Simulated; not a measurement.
# LiAg: the cost of one run

Program: an electronic-structure code. These are calculated values, not measurements.

2 further runs of the same task are left out: 1 that didn't finish, 1 set aside as unsound or not needed.

**1. The structure to begin with**

The structure is cubic, space group Pm-3m (No. 221). The conventional cell has a = 3.168 Å, b = 3.168 Å, c = 3.168 Å, α = 90.00°, β = 90.00°, γ = 90.00°. Li (site symmetry m-3m) is surrounded by 8 Ag at 2.74 Å. Ag (site symmetry m-3m) is surrounded by 8 Li at 2.74 Å.

Coordinates:

```cif
data_structure
_symmetry_space_group_name_H-M 'Pm-3m'
_symmetry_Int_Tables_number 221
_cell_length_a 3.1680
_cell_length_b 3.1680
_cell_length_c 3.1680
_cell_angle_alpha 90.000
_cell_angle_beta 90.000
_cell_angle_gamma 90.000
_cell_volume 31.79
loop_
_atom_site_label
_atom_site_type_symbol
_atom_site_symmetry_multiplicity
_atom_site_Wyckoff_symbol
_atom_site_fract_x
_atom_site_fract_y
_atom_site_fract_z
_atom_site_occupancy
Li1 Li 1 a 0.00000 0.00000 0.00000 1
Ag1 Ag 1 b 0.50000 0.50000 0.50000 1
```

The structure comes from the Crystallography Open Database.

**2. Another functional, on a distorted cell: r2SCAN**

What differs from the listed cell: strain xx, yy, zz, yz, xz, xy = +2.9, +2.9, +2.9, +0.0, +0.0, +0.0 %.

Input file input.yaml:

```yaml
crystal:
  lattice:
    - [3.25952352, 0.0, 0.0]
    - [0.0, 3.25952352, 0.0]
    - [0.0, 0.0, 3.25952352]
  atoms:
    - { symbol: Li, position: [0.0, 0.0, 0.0] }
    - { symbol: Ag, position: [0.5, 0.5, 0.5] }
basis:
  ecutwfc: 500
kpoints:
  mp_grid: { grid: [14, 14, 14] }
hamiltonian:
  xc: r2scan
scf:
  occupations: { method: gaussian, width: 0.1 }
output:
  forces: true
  stress: true
  eigenvalues: true
  populations: true
```

Launch:

```bash
$ dft run input.yaml --threads 1 --pin off --max-ram 1331MiB --backend cpu --events-out ev --progress --plain --runs-dir out
```

**Question.** How long does this run take on 1 thread of an Arm CPU, shared host, and how much memory does it need?

About 8.7 s, with a peak of 0.39 GiB.
